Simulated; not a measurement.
# C: single points about a listed cell, part 2 of 2

How do energy, forces, pressure and gap of C change under further strains and shifts, swapped elements? Each case is one self-consistent run.

DFT PBE, scalar-relativistic, plane waves, PAW. The steps go on from the part before.

## Step 11: One element swapped, cell strained: C → Si, first probe

The change: Si takes all sites of C, and lengths are scaled by 1.276 as a first guess of the size; strain xx, yy, zz, yz, xz, xy = +2.1, +2.1, +2.1, +0.0, +0.0, +0.0 %.

Input file input.yaml:

```yaml
crystal:
  lattice:
    - [0.0, 2.7718686178, 4.3630541289]
    - [1.6003077868, 0.0, 4.3630541289]
    - [1.6003077868, 2.7718686178, 0.0]
  atoms:
    - { symbol: Si, position: [0.16667, 0.83333, 0.16667] }
    - { symbol: Si, position: [0.83333, 0.16667, 0.83333] }
basis:
  ecutwfc: 420
kpoints:
  mp_grid: { grid: [6, 6, 6] }
hamiltonian:
  xc: pbe
scf:
  occupations: { method: gaussian, width: 0.1 }
output:
  forces: true
  stress: true
  eigenvalues: true
```

Started as:

```bash
$ dft run input.yaml --threads 1 --pin off --max-ram 1331MiB --backend cpu --events-out ev --progress --plain --runs-dir out
```

What it wrote, shortened:

```text
[...]
SCF converged after 6 iterations
Free energy (F): -1264.549256 eV
[...]
E sigma→0 (E₀):  -1264.548587 eV
Entropy (-TS):   -0.001339 eV (-0.669 meV/atom)
Fermi energy:    6.025673 eV
[...]
--- Forces (eV/Å), atoms counted from 1 ---
  atom   1  Si     0.00000000     0.00318413     0.00000000
  atom   2  Si     0.00000000    -0.00318413     0.00000000
[...]
--- Stress (GPa, compression-positive) ---
      141.508129       0.000000       0.000000
        0.000000     141.688796       0.000000
        0.000000       0.000000      -0.581635
  P = ⅓ Tr σ = 94.2051 GPa (942.051 kbar)
--- Band table (eV; the first three rows and the last of 46) ---
  k-point 0: bands = ["-7.9323", "1.8841", "5.5415", "5.5717", "7.5585", "9.6510", "9.6986", "14.4819"]
[...]
```

It took 0.74 s on 1 thread of an x86-64 CPU, shared host; peak memory 0.46 GiB.

## Step 12: One element swapped, cell strained: C → Si

Edit input.yaml of step 11 so:

```diff
@@ -11,3 +11,3 @@
 kpoints:
-  mp_grid: { grid: [6, 6, 6] }
+  mp_grid: { grid: [16, 16, 16] }
 hamiltonian:
```

Started as:

```bash
$ dft run input.yaml --threads 1 --pin off --max-ram 1331MiB --backend cpu --events-out ev --progress --plain --runs-dir out
```

What it wrote, shortened:

```text
Warning: RAYON_NUM_THREADS=1 ignored (pool sized by the plan → 1); use --threads N
[...]
[... 1 set-up line as earlier in the session ...]
Pseudopotential: Si, paw, valence charge 4, recommended cutoff 420 eV (normal), Si.paw
[... 1 set-up line as earlier in the session ...]
[...]
Crystal: 2 atoms, lattice volume = 38.708 Å³
Basis set: ecut = 420 eV, 763 PW (Γ), exchange–correlation on 72×64×48 points (8 copies of the dense FFT grid, shifted against one another)
Bands: 8, of which v1, the nominal top of the filled ones, is band 4 counted from 1 (3 counted from 0)
Symmetry: 8 space group operations
Space group: Fmmm (ITA 69), of the structure as read, at distance tolerance 3.4e-5 Å
k-points: 621 of 4096
[...]
SCF iter   1: F=—  HF=-1264.578526 eV  |F-HF|=—  |Δ(HF+E_count)|=         —  Δρ=3.79e-3  dr2=4.06e-3  ethr=1.77e-3  ⟨swp⟩=6.1  Hψ=48297  notcnv=0
[...]
SCF iter   6: F=-1264.579655 eV  HF=-1264.579655 eV  |F-HF|=9.60e-10  |Δ(HF+E_count)|=   4.51e-8  Δρ=1.27e-6  dr2=6.18e-10  ethr=7.45e-10  ⟨swp⟩=3.2  Hψ=21040  notcnv=0
the search or the solves at the SCF's close seem to have found levels that the self-consistency loop had missed (the run counts 2). By its estimate they hold under 1e-12 electrons; where the run keeps them, the occupations were computed again with them
[...]
SCF converged after 6 iterations
Free energy (F): -1264.579655 eV
[...]
E sigma→0 (E₀):  -1264.579293 eV
Entropy (-TS):   -0.000723 eV (-0.361 meV/atom)
Fermi energy:    6.013170 eV
[...]
--- Forces (eV/Å), atoms counted from 1 ---
  atom   1  Si     0.00000000    -0.01585021     0.00000000
  atom   2  Si     0.00000000     0.01585021     0.00000000
[...]
--- Stress (GPa, compression-positive) ---
      141.359753       0.000000       0.000000
        0.000000     141.145285       0.000000
        0.000000       0.000000      -0.186268
  P = ⅓ Tr σ = 94.1063 GPa (941.063 kbar)
--- Band table (eV; the first three rows and the last of 621) ---
  k-point 0: bands = ["-7.9318", "1.8846", "5.5413", "5.5688", "7.5627", "9.6525", "9.7023", "14.4806"]
[...]
```

Wall time 9.4 s (1 thread of an x86-64 CPU, shared host); peak memory 0.65 GiB.

## Step 13: Variant: ecutwfc 58.8 Ry, chi_scale 0.0

Edit input.yaml of step 12 so:

```diff
@@ -9,3 +9,3 @@
 basis:
-  ecutwfc: 420
+  ecutwfc: "58.8 Ry"
 kpoints:
@@ -16,5 +16,6 @@
   occupations: { method: gaussian, width: 0.1 }
+  initial_density: { chi_scale: 0.0 }
 output:
   forces: true
+  eigenvalues: true
   stress: true
-  eigenvalues: true
```

Started as:

```bash
$ dft run input.yaml --threads 1 --pin off --max-ram 1331MiB --backend cpu --events-out ev --progress --plain --runs-dir out
```

What it wrote, shortened:

```text
Warning: RAYON_NUM_THREADS=1 ignored (pool sized by the plan → 1); use --threads N
[...]
[... 3 set-up lines as earlier in the session ...]
[...]
Crystal: 2 atoms, lattice volume = 38.708 Å³
Basis set: ecut = 800.0147556320471 eV, 1991 PW (Γ), exchange–correlation on 96×90×60 points (8 copies of the dense FFT grid, shifted against one another)
Bands: 8, of which v1, the nominal top of the filled ones, is band 4 counted from 1 (3 counted from 0)
[... 2 set-up lines as earlier in the session ...]
k-points: 621 of 4096
[...]
SCF iter   1: F=—  HF=-1265.955979 eV  |F-HF|=—  |Δ(HF+E_count)|=         —  Δρ=7.89e-2  dr2=3.00e0  ethr=3.10e-3  ⟨swp⟩=6.3  Hψ=49883  notcnv=0
[...]
SCF iter   6: F=-1264.580915 eV  HF=-1264.580915 eV  |F-HF|=1.64e-8  |Δ(HF+E_count)|=   4.88e-7  Δρ=8.88e-6  dr2=1.40e-8  ethr=1.25e-9  ⟨swp⟩=7.2  Hψ=33071  notcnv=0
[...]
SCF converged after 6 iterations
Free energy (F): -1264.580915 eV
[...]
E sigma→0 (E₀):  -1264.580554 eV
Entropy (-TS):   -0.000723 eV (-0.362 meV/atom)
Fermi energy:    6.012988 eV
[...]
--- Forces (eV/Å), atoms counted from 1 ---
  atom   1  Si     0.00000000    -0.01582703     0.00000000
  atom   2  Si     0.00000000     0.01582703     0.00000000
[...]
--- Stress (GPa, compression-positive) ---
      141.350784       0.000000       0.000000
        0.000000     141.137064       0.000000
        0.000000       0.000000      -0.186660
  P = ⅓ Tr σ = 94.1004 GPa (941.004 kbar)
--- Band table (eV; the first three rows and the last of 621) ---
  k-point 0: bands = ["-7.9319", "1.8845", "5.5409", "5.5684", "7.5624", "9.6523", "9.7021", "14.4805"]
[...]
```

Run time: 17 s. Hardware: 1 thread of an x86-64 CPU, shared host; peak memory 0.94 GiB.

| run | ending | energy change | pressure (GPa) | gap (eV) | force (eV/Å) | cycles | time |
| --- | --- | --- | --- | --- | --- | --- | --- |
| step 12 | converged | 0 | 94.1 | 0.00 | 0.02 | 6 | 9.4 s |
| variant | converged | -0.6 meV/atom | 94.1 | 0.00 | 0.02 | 6 | 17 s |

Changing the cutoff and start moves the energy by -0.6 meV/atom. More plane waves (800.015 against 420 eV) lower the energy, so the reference carries about that much basis error. Cost: 17 s against 9.4 s.

## Step 14: Summary of results

What follows sums up all 2 parts.

| step | case | energy (meV/atom) | pressure (GPa) | largest force (eV/Å) | gap on the mesh (eV) |
| --- | --- | --- | --- | --- | --- |
| 2 | a change within a subgroup | +0.0 | -8.3 | 8.66 | 0.00 |
| 3 | a change within a subgroup | +820.2 | 98.0 | 8.24 | 0.00 |
| 7 | a change within a subgroup | +158.9 | 8.6 | 4.40 | 0.00 |
| 8 | a distortion of lower symmetry | -285.3 | 39.9 | 8.56 | 0.00 |
| 12 | one element swapped, cell strained: C → Si | n/a | 94.1 | 0.02 | 0.00 |

Energies are counted from step 2, with the smearing taken to zero. Other atoms or functionals have another zero of energy (n/a). A gap of 0.00 means none on the mesh at this level.

**Reading.** Among the distorted cells of the listed formula and level the largest force, 8.66 eV/Å, comes in step 2, shared by 2 atoms. The distorted cells of the listed formula and level show no gap on the mesh.
